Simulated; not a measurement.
**CuI: response to strain**

Aim: deform CuI (zz strain of +2 %) and compute stress, forces and field gradients with LAPW, PAW and all-electron datasets made for the crystal.

Computed with an electronic-structure code (DFT PBEsol, scalar-relativistic, unless a step's input says otherwise).

## 1. The system as given

The structure is hexagonal, space group P6_3mc (No. 186). The conventional cell has a = 4.310 Å, b = 4.310 Å, c = 7.090 Å, α = 90.00°, β = 90.00°, γ = 120.00°. Cu (site symmetry 3m) has 4 I at 2.62 to 2.73 Å as nearest neighbours. Around I (site symmetry 3m) lie 4 Cu at 2.62 to 2.73 Å.

Coordinates:

```cif
data_structure
_symmetry_space_group_name_H-M 'P 1'
_symmetry_Int_Tables_number 1
_cell_length_a 4.3100
_cell_length_b 4.3100
_cell_length_c 7.0900
_cell_angle_alpha 90.000
_cell_angle_beta 90.000
_cell_angle_gamma 120.000
_cell_volume 114.06
loop_
_atom_site_label
_atom_site_type_symbol
_atom_site_fract_x
_atom_site_fract_y
_atom_site_fract_z
_atom_site_occupancy
Cu1 Cu 0.33333 0.66667 0.00000 1
Cu2 Cu 0.66667 0.33333 0.50000 1
I1 I 0.33333 0.66667 0.38500 1
I2 I 0.66667 0.33333 0.88500 1
```

Atoms are numbered in the order of the input: Cu1, Cu2, I3, I4.

## 2. The deformed structure

Space group P6_3mc before, P6_3mc after.

## 3. LAPW, all electrons

Contents of input.yaml:

```yaml
crystal:
  lattice:
    - [4.3100002207, 0.0, 0.0]
    - [-2.1550001104, 3.7325696814, 0.0]
    - [0.0, 0.0, 7.2318]
  atoms:
    - { symbol: Cu, position: [0.3333333333, 0.6666666667, 0.0] }
    - { symbol: Cu, position: [0.6666666667, 0.3333333333, 0.5] }
    - { symbol: I, position: [0.3333333333, 0.6666666667, 0.385] }
    - { symbol: I, position: [0.6666666667, 0.3333333333, 0.885] }
kpoints:
  mp_grid: { grid: [11, 11, 6] }
  band_path:
    path:
      - [0.0, 0.0, 0.0]
      - [0.5, 0.0, 0.0]
      - [0.3333333333, 0.3333333333, 0.0]
      - [0.0, 0.0, 0.0]
      - [0.0, 0.0, 0.5]
      - [0.5, 0.0, 0.5]
      - [0.3333333333, 0.3333333333, 0.5]
      - [0.0, 0.0, 0.5]
      - [0.5, 0.0, 0.5]
    npoints: 5
scf:
  occupations: { method: fermi_dirac, width: 0.03 }
hamiltonian:
  xc: pbesol
  pseudopotentials: { kind: all_electron, lapw: { basis_error: 0.001 } }
output:
  forces: true
  stress: true
  eigenvalues: true
```

On the command line:

```bash
$ dft run input.yaml --threads 1 --pin off --max-ram 6144MiB --backend cpu --events-out ev --progress --plain --runs-dir out
```

What it wrote (excerpt; [...] marks lines left out):

```text
LAPW: plane waves up to 8.622 Å⁻¹, error target 1.0e-3 eV per atom; small_component_spin mean_spin; Cu in spheres of 1.300 Å, 19 of its electrons in bands, Dirac shells []; I in spheres of 1.324 Å, 25 of its electrons in bands, Dirac shells []
[...]
Pseudopotentials: kind: all_electron
Pseudopotential: Cu, LAPW, valence charge 19, Koelling and Harmon's equation, gaussian nucleus
Pseudopotential: I, LAPW, valence charge 25, Koelling and Harmon's equation, gaussian nucleus
Functional definition: PBEsol
[...]
Crystal: 4 atoms, lattice volume = 116.341 Å³
Basis set: ecut = 283.2064194809383 eV, 1285 PW (Γ), exchange–correlation at level 2
Bands: 53, of which v1, the nominal top of the filled ones, is band 44 counted from 1 (43 counted from 0)
Symmetry: 12 space group operations
Space group: P63mc (ITA 186), of the structure as read, at distance tolerance 4.9e-5 Å
k-points: 64 of 726 (time reversal used)
[...]
SCF iter   1: F=—  HF=-477119.127842 eV  |F-HF|=—  |Δ(HF+E_count)|=         —  Δρ=1.65e-2  dr2=2.99e-1  ethr=3.38e-4  ⟨swp⟩=2.8  Hψ=22680  notcnv=0
[...]
the basis was enlarged: its passes take 225.6 KiB over the memory plan, 1 of 1 planned eigensolver slots
[...]
SCF iter  10: F=-477118.650784 eV  HF=-477118.650784 eV  |F-HF|=5.05e-8  |Δ(HF+E_count)|=   3.79e-7  Δρ=2.93e-6  dr2=1.31e-8  ethr=3.49e-10  ⟨swp⟩=3.0  Hψ=10614  notcnv=0
[...]
NSCF: frozen V_eff on 41 k-points
SCF converged after 10 iterations
Free energy (F): -477118.650784 eV
[...]
E sigma→0 (E₀):  -477118.650784 eV
Fermi energy:    9.011210 eV
[...]
--- Forces (eV/Å), atoms counted from 1 ---
  atom   1  Cu     0.00000000    -0.00000000     0.11185228
  atom   2  Cu    -0.00000000     0.00000000     0.11185228
  atom   3  I      0.00000000    -0.00000000    -0.11185355
  atom   4  I     -0.00000000     0.00000000    -0.11185355
[...]
--- Stress (GPa, compression-positive) ---
       -3.190970      -0.000000       0.000000
       -0.000000      -3.190970       0.000000
        0.000000       0.000000      -4.552725
  P = ⅓ Tr σ = -3.6449 GPa (-36.449 kbar)
--- Band table (eV; the first three rows and the last of 64) ---
[...]
```

It took 58 s on 1 thread of AMD EPYC 9R45 (Zen 5), shared host; peak memory 0.81 GiB.

Read from it: pressure -3.64 GPa; gap 0.94 eV, direct at Γ; largest force 0.112 eV/Å.

## 4. Frozen-core PAW

Contents of input.yaml:

```yaml
crystal:
  lattice:
    - [4.3100002207, 0.0, 0.0]
    - [-2.1550001104, 3.7325696814, 0.0]
    - [0.0, 0.0, 7.2318]
  atoms:
    - { symbol: Cu, position: [0.3333333333, 0.6666666667, 0.0] }
    - { symbol: Cu, position: [0.6666666667, 0.3333333333, 0.5] }
    - { symbol: I, position: [0.3333333333, 0.6666666667, 0.385] }
    - { symbol: I, position: [0.6666666667, 0.3333333333, 0.885] }
kpoints:
  mp_grid: { grid: [11, 11, 6] }
scf:
  occupations: { method: fermi_dirac, width: 0.03 }
hamiltonian:
  xc: pbesol
  pseudopotentials: { kind: paw }
output:
  forces: true
  stress: true
  eigenvalues: true
  efg: { contact_densities: true }
```

On the command line:

```bash
$ dft run input.yaml --threads 1 --pin off --max-ram 6144MiB --backend cpu --events-out ev --progress --plain --runs-dir out
```

What it wrote (excerpt; [...] marks lines left out):

```text
I: output.efg is read without spin–orbit coupling, which moves field gradients at and beside such atoms by some per cent and up to a factor of two; PAW files take it under magnetization.noncollinear and magnetization.spin_orbit
[...]
Pseudopotentials: kind: paw
Pseudopotential: Cu, paw, valence charge 19, recommended cutoff 420 eV (normal)
Pseudopotential: I, paw, valence charge 17, recommended cutoff 420 eV (normal)
[... 1 set-up line as earlier in the session ...]
[...]
Crystal: 4 atoms, lattice volume = 116.341 Å³
Basis set: ecut = 420 eV, 2251 PW (Γ), exchange–correlation on 60×60×100 points (8 copies of the dense FFT grid, shifted against one another)
Bands: 44, of which v1, the nominal top of the filled ones, is band 36 counted from 1 (35 counted from 0)
[... 2 set-up lines as earlier in the session ...]
[...]
--- Stress (GPa, compression-positive) ---
       -3.201176      -0.000000       0.000000
       -0.000000      -3.201176       0.000000
        0.000000       0.000000      -4.568730
  P = ⅓ Tr σ = -3.6570 GPa (-36.570 kbar)
--- PAW observables at the nuclei: V_zz in 10²¹ V/m², potentials from the cell's mean, atoms counted from 1 ---
  atom   1  Cu V_zz =    +1.131902   η = 0.0000   by run symmetry: allowed
            electrostatic potential = -3754.495882 V   contact ρ = 147237.253336 e/Å³
  atom   2  Cu V_zz =    +1.131902   η = 0.0000   by run symmetry: allowed
            electrostatic potential = -3754.495882 V   contact ρ = 147237.253336 e/Å³
  atom   3  I  V_zz =    -2.390761   η = 0.0000   by run symmetry: allowed
            electrostatic potential = -8886.941747 V   contact ρ = 1601674.065713 e/Å³
  atom   4  I  V_zz =    -2.390761   η = 0.0000   by run symmetry: allowed
            electrostatic potential = -8886.941747 V   contact ρ = 1601674.065713 e/Å³
--- Band table (eV; the first three rows and the last of 64) ---
[...]
```

Wall time 8.3 s (1 thread of AMD EPYC 9R45 (Zen 5), shared host); peak memory 0.59 GiB.

This run gives: pressure -3.66 GPa; gap on the k mesh 0.94 eV; largest force 0.112 eV/Å; Vzz Cu1 1.13 (η = 0.00), I3 -2.39 (η = 0.00) (10²¹ V/m²).

## 5. Datasets made for this crystal

Edit input.yaml of step 4 so:

```diff
@@ -16,3 +16,3 @@
   xc: pbesol
-  pseudopotentials: { kind: paw }
+  pseudopotentials: { kind: all_electron, datasets: crystal }
 output:
```

On the command line:

```bash
$ dft run input.yaml --threads 1 --pin off --max-ram 6144MiB --backend cpu --events-out ev --progress --plain --runs-dir out
```

What it wrote:

```text
hamiltonian.pseudopotentials.datasets: crystal makes datasets for this crystal and solves the spheres of its atoms anew in each pass: cutoff 220.0 eV, the density's 1100.0 eV; for an error of 0.50 meV an atom under PBE, 2.0 meV for the cell; an energy difference from a run of another recipe may be off by several times the error for the cell, under r2SCAN by more, where some 0.1 meV an atom stays at smaller errors; Cu in spheres of 1.376 Å, 11 of its electrons in bands, 8 on its site; I in spheres of 1.244 Å, 7 of its electrons in bands, 10 on its site; only band paths and densities of states list, in semicore columns, the levels of the semicore shells that are solved separately: 3s of Cu, 3p of Cu, 4d of I
I: output.efg is read without spin–orbit coupling, which moves field gradients at and beside such atoms by some per cent and up to a factor of two; PAW files take it under magnetization.noncollinear and magnetization.spin_orbit
Engine: dft
[... 1 set-up line as earlier in the session ...]
Pseudopotential: Cu, paw, valence charge 19, recommended cutoff 220 eV (normal), Koelling and Harmon's equation, gaussian nucleus
Pseudopotential: I, paw, valence charge 17, recommended cutoff 220 eV (normal), Koelling and Harmon's equation, gaussian nucleus
[... 1 set-up line as earlier in the session ...]
  exchange = pbesol_x
  correlation = pbesol_c
Crystal: 4 atoms, lattice volume = 116.341 Å³
Basis set: ecut = 220 eV, 881 PW (Γ), exchange–correlation on 48×48×80 points (8 copies of the dense FFT grid, shifted against one another)
Bands: 22, of which v1, the nominal top of the filled ones, is band 18 counted from 1 (17 counted from 0)
[... 2 set-up lines as earlier in the session ...]
k-points: 64 of 726 (time reversal used)
Non-local potential: Cu, projectors of the file, l = 0: 1, l = 1: 1, l = 2: 2
Non-local potential: I, projectors of the file, l = 0: 1, l = 1: 1
PAW form: soft (Blöchl's): semilocal exchange-correlation on the pseudo side does not see the compensation charge
PAW one-centre angular grid: Cu, 590 points (default); XC on its mesh's 1925 points in the sphere
PAW one-centre angular grid: I, 110 points (default); XC on its mesh's 1825 points in the sphere
Initial density: superposition of atomic densities (neutral atoms: chi_scale 0, normalization atom)
Initial wavefunctions: pseudopotential atomic-orbital guess
Functional: x = pbesol(κ = 0.804, μ = 0.12345679012345678), c = pbesol(β = 0.046)
iter 1 solved again at ethr=8.52e-3 eV; its pass at ethr=1.00e-1 eV (dr2=3.07e0 eV) is discarded
SCF iter   1: F=—  HF=-477118.964603 eV  |F-HF|=—  |Δ(HF+E_count)|=         —  Δρ=3.92e-2  dr2=1.83e0  ethr=8.52e-3  ⟨swp⟩=4.7  Hψ=8373  notcnv=0
preconditioner: auto → Resta (q_TF=auto, 2.244 Å⁻¹)  ε∞=10.1  [insulator: Δε(μ)=0.240 eV  Ē_g=6.848 eV  σ=0.030 eV  W_gap=0.95  n_scr=22 (ndim 8)  ℏωp=20.7 eV  f_vac=0.027  D(μ)=0.01/eV (n_scr^D=0)  ε∞_Penn≈10.1]
SCF iter   2: F=—  HF=-477119.158889 eV  |F-HF|=—  |Δ(HF+E_count)|=   1.94e-1  Δρ=1.59e-2  dr2=3.21e-1  ethr=5.09e-3  ⟨swp⟩=4.0  Hψ=4256  notcnv=0  defer=4
SCF iter   3: F=—  HF=-477118.690883 eV  |F-HF|=—  |Δ(HF+E_count)|=   4.68e-1  Δρ=1.28e-2  dr2=1.76e-1  ethr=8.93e-4  ⟨swp⟩=4.2  Hψ=4471  notcnv=0  defer=5
iter 4 solved again at ethr=3.14e-5 eV; its pass at ethr=4.88e-4 eV (dr2=1.13e-2 eV) is discarded
SCF iter   4: F=—  HF=-477118.649672 eV  |F-HF|=—  |Δ(HF+E_count)|=   4.12e-2  Δρ=2.86e-3  dr2=9.42e-3  ethr=3.14e-5  ⟨swp⟩=3.4  Hψ=6394  notcnv=0  defer=13
eigensolver tolerance schedule: the retry pair's looser diagonalisation over-reported the residual by 0.20 of it (diagonalisation noise at 0.22 of the residual, at the tolerance the schedule requests for it); recorded, not acted on — ethr = c·dr2/N_el stays at c = 1.0e-1
SCF iter   5: F=—  HF=-477118.649662 eV  |F-HF|=—  |Δ(HF+E_count)|=   9.83e-6  Δρ=1.12e-3  dr2=1.60e-3  ethr=2.62e-5  ⟨swp⟩=2.8  Hψ=2722  notcnv=0  defer=5
SCF iter   6: F=—  HF=-477118.652268 eV  |F-HF|=—  |Δ(HF+E_count)|=   2.61e-3  Δρ=8.44e-4  dr2=1.13e-3  ethr=4.44e-6  ⟨swp⟩=4.0  Hψ=4517  notcnv=0  defer=3
SCF iter   7: F=—  HF=-477118.652152 eV  |F-HF|=—  |Δ(HF+E_count)|=   1.16e-4  Δρ=3.36e-4  dr2=2.40e-4  ethr=3.15e-6  ⟨swp⟩=2.2  Hψ=2605  notcnv=0  defer=3
SCF iter   8: F=—  HF=-477118.652193 eV  |F-HF|=—  |Δ(HF+E_count)|=   4.14e-5  Δρ=1.93e-4  dr2=5.00e-5  ethr=6.67e-7  ⟨swp⟩=4.0  Hψ=3807  notcnv=0  defer=1
SCF iter   9: F=—  HF=-477118.652196 eV  |F-HF|=—  |Δ(HF+E_count)|=   2.86e-6  Δρ=1.07e-4  dr2=1.32e-5  ethr=1.39e-7  ⟨swp⟩=2.0  Hψ=2565  notcnv=0  defer=1
SCF iter  10: F=—  HF=-477118.652195 eV  |F-HF|=—  |Δ(HF+E_count)|=   9.81e-7  Δρ=1.33e-5  dr2=3.99e-7  ethr=3.68e-8  ⟨swp⟩=3.8  Hψ=3577  notcnv=0
SCF iter  11: F=—  HF=-477118.652196 eV  |F-HF|=—  |Δ(HF+E_count)|=   4.35e-7  Δρ=5.66e-6  dr2=5.84e-8  ethr=1.11e-9  ⟨swp⟩=3.0  Hψ=3407  notcnv=0
SCF iter  12: F=—  HF=-477118.652241 eV  |F-HF|=—  |Δ(HF+E_count)|=   4.52e-5  Δρ=1.50e-5  dr2=6.99e-8  ethr=1.62e-10  ⟨swp⟩=4.0  Hψ=4391  notcnv=0
SCF iter  13: F=—  HF=-477118.652247 eV  |F-HF|=—  |Δ(HF+E_count)|=   6.43e-6  Δρ=7.61e-5  dr2=6.84e-6  ethr=1.62e-10  ⟨swp⟩=5.0  Hψ=5403  notcnv=0
SCF iter  14: F=—  HF=-477118.652242 eV  |F-HF|=—  |Δ(HF+E_count)|=   5.39e-6  Δρ=3.83e-5  dr2=1.42e-6  ethr=1.62e-10  ⟨swp⟩=5.2  Hψ=5574  notcnv=0
SCF iter  15: F=—  HF=-477118.652241 eV  |F-HF|=—  |Δ(HF+E_count)|=   8.18e-7  Δρ=1.15e-5  dr2=1.36e-7  ethr=1.62e-10  ⟨swp⟩=4.0  Hψ=4401  notcnv=0
SCF iter  16: F=-477118.652241 eV  HF=-477118.652241 eV  |F-HF|=6.75e-9  |Δ(HF+E_count)|=   7.10e-8  Δρ=1.66e-6  dr2=2.91e-9  ethr=1.62e-10  ⟨swp⟩=3.9  Hψ=3618  notcnv=0
SCF 1 converged in 16 iterations: F = -477118.652229 eV  dr2 = 2.91e-9
  Residual-converged pass: ⟨swp⟩=3.9  Hψ=3650  notcnv=0  max |occ|·‖R‖ = 6.5e-6 eV (tolerance 6.7e-6 eV)  dr2=2.71e-9  dr2_onsite=5.29e-9  max |Δocc| = 4.9e-13
SCF converged after 16 iterations
Free energy (F): -477118.652229 eV
Harris-Foulkes:  -477118.652229 eV  (|F-HF|=6.75e-9)
Internal energy: -477118.652229 eV  (E = F + TS)
E sigma→0 (E₀):  -477118.652229 eV
Past the cutoff: the bands carry plane waves up to 1.75 times it, of which those up to 1.5 times it add -0.000548 eV an atom, each by itself; the spheres take 0.000503 eV an atom off the energy for waves past 1.75 times it
By the cutoff:   a pressure is off by up to 0.008 GPa (1.2 times the spheres' own share and the shells' term, over an atom's volume, and 0.004 GPa: a bound that held against runs at twice the plane waves)
Past the cutoffs: a stress includes 0.0033 GPa for waves and charges beyond them, in addition to the slope of what the spheres take
In the spheres:  the bands' charges fall short by 9.3e-7 e at most (sound up to 1e-3), those of shells solved beside the bands by 3.0e-7 e (sound up to 5e-4)
Fermi energy:    9.011193 eV
--- Per-component energies (eV) ---
  The terms above E_closure are by the made datasets' own strengths, without shells solved beside the bands.
--- Forces (eV/Å), atoms counted from 1 ---
  atom   1  Cu     0.00000000    -0.00000000     0.11191977
  atom   2  Cu    -0.00000000     0.00000000     0.11191977
  atom   3  I     -0.00000000     0.00000000    -0.11192782
  atom   4  I      0.00000000    -0.00000000    -0.11192782
  max |Σ_I F_I| component: 1.61e-5 eV/Å
--- Stress (GPa, compression-positive) ---
       -3.192795      -0.000000       0.000000
       -0.000000      -3.192795       0.000000
        0.000000       0.000000      -4.555321
  P = ⅓ Tr σ = -3.6470 GPa (-36.470 kbar)
  It holds what live shells' own plane waves past their cutoff add
--- PAW observables at the nuclei: V_zz in 10²¹ V/m², potentials from the cell's mean, atoms counted from 1 ---
  atom   1  Cu V_zz =    +1.134308   η = 0.0000   by run symmetry: allowed
            electrostatic potential = -3753.024544 V   contact ρ = 147307.596977 e/Å³
  atom   2  Cu V_zz =    +1.134308   η = 0.0000   by run symmetry: allowed
            electrostatic potential = -3753.024544 V   contact ρ = 147307.596977 e/Å³
  atom   3  I  V_zz =    -2.419602   η = 0.0000   by run symmetry: allowed
            electrostatic potential = -8884.939316 V   contact ρ = 1601468.161836 e/Å³
  atom   4  I  V_zz =    -2.419602   η = 0.0000   by run symmetry: allowed
            electrostatic potential = -8884.939316 V   contact ρ = 1601468.161836 e/Å³
--- Band table (eV; the first three rows and the last of 64) ---
  k-point 0: bands = ["-5.3556", "-4.9059", "3.2344", "4.9263", "4.9263", "4.9660", "4.9660", "5.1333", "6.7263", "6.7263", "6.8231", "6.8231", "6.8815", "7.9718", "7.9718", "8.3083", "8.5212", "8.5212", "9.4584", "10.4018"]
  k-point 1: bands = ["-5.3283", "-4.9393", "3.3462", "4.9281", "4.9281", "4.9625", "4.9625", "4.9860", "6.7345", "6.7345", "6.8186", "6.8186", "6.9305", "8.0042", "8.0042", "8.0154", "8.4798", "8.4798", "9.8680", "10.4435"]
  k-point 2: bands = ["-5.2518", "-5.0277", "3.6598", "4.6003", "4.9336", "4.9336", "4.9534", "4.9534", "6.7557", "6.7557", "6.8046", "6.8046", "7.0725", "7.6107", "8.0958", "8.0958", "8.3702", "8.3702", "10.4454", "10.5527"]
  k-point 63: bands = ["-4.7224", "-4.7224", "3.3201", "3.3201", "4.2449", "4.2449", "5.1288", "5.1288", "6.6579", "6.6579", "6.8283", "6.8283", "6.9401", "6.9401", "7.0829", "7.0829", "7.4771", "7.4771", "11.5738", "11.5738"]
```

Run time: 18 s. Hardware: 1 thread of AMD EPYC 9R45 (Zen 5), shared host; peak memory 1 GiB.

In short: pressure -3.65 GPa; gap on the k mesh 0.94 eV; largest force 0.112 eV/Å; Vzz Cu1 1.13 (η = 0.00), I3 -2.42 (η = 0.00) (10²¹ V/m²).

## 6. Stress and forces compared

Stress (GPa, compression positive):

```csv
method,xx,yy,zz,yz,xz,xy
LAPW,-3.19,-3.19,-4.55,0.00,0.00,0.00
PAW,-3.20,-3.20,-4.57,0.00,0.00,0.00
crystal datasets,-3.19,-3.19,-4.56,0.00,0.00,0.00
```

Forces (eV/Å):

```csv
atom,LAPW x,LAPW y,LAPW z,PAW x,PAW y,PAW z,crystal datasets x,crystal datasets y,crystal datasets z
Cu1,0.000,0.000,0.112,0.000,0.000,0.112,0.000,0.000,0.112
Cu2,0.000,0.000,0.112,0.000,0.000,0.112,0.000,0.000,0.112
I3,0.000,0.000,-0.112,0.000,0.000,-0.112,0.000,0.000,-0.112
I4,0.000,0.000,-0.112,0.000,0.000,-0.112,0.000,0.000,-0.112
```

| method | pressure (GPa) | gap on the k mesh (eV) | largest force (eV/Å) | Vzz Cu1 (10²¹ V/m²) | Vzz I3 (10²¹ V/m²) | SCF cycles, all passes |
| --- | --- | --- | --- | --- | --- | --- |
| LAPW | -3.64 | 0.94 | 0.112 | – | – | 10 |
| PAW | -3.66 | 0.94 | 0.112 | 1.13 | -2.39 | 8 |
| crystal datasets | -3.65 | 0.94 | 0.112 | 1.13 | -2.42 | 16 |

## 7. Results

| quantity | value |
| --- | --- |
| pressure | LAPW -3.64, PAW -3.66, crystal datasets -3.65 GPa |
| largest shear or deviatoric stress (LAPW) | 0.91 GPa |

The largest part of the stress beyond the pressure is 0.91 GPa in size, in the zz component; the atoms are carried along and not relaxed. No run of the undeformed cell stands beside it, so the pressure holds what the given cell had before the change. PAW: stress within 0.02 GPa of LAPW, forces within 1 meV/Å. Crystal datasets: stress within 0.01 GPa of LAPW, forces within 1 meV/Å. Spin-orbit coupling is left out, though the cell holds I; in elements this heavy it can shift bands and gaps by tenths of an eV.
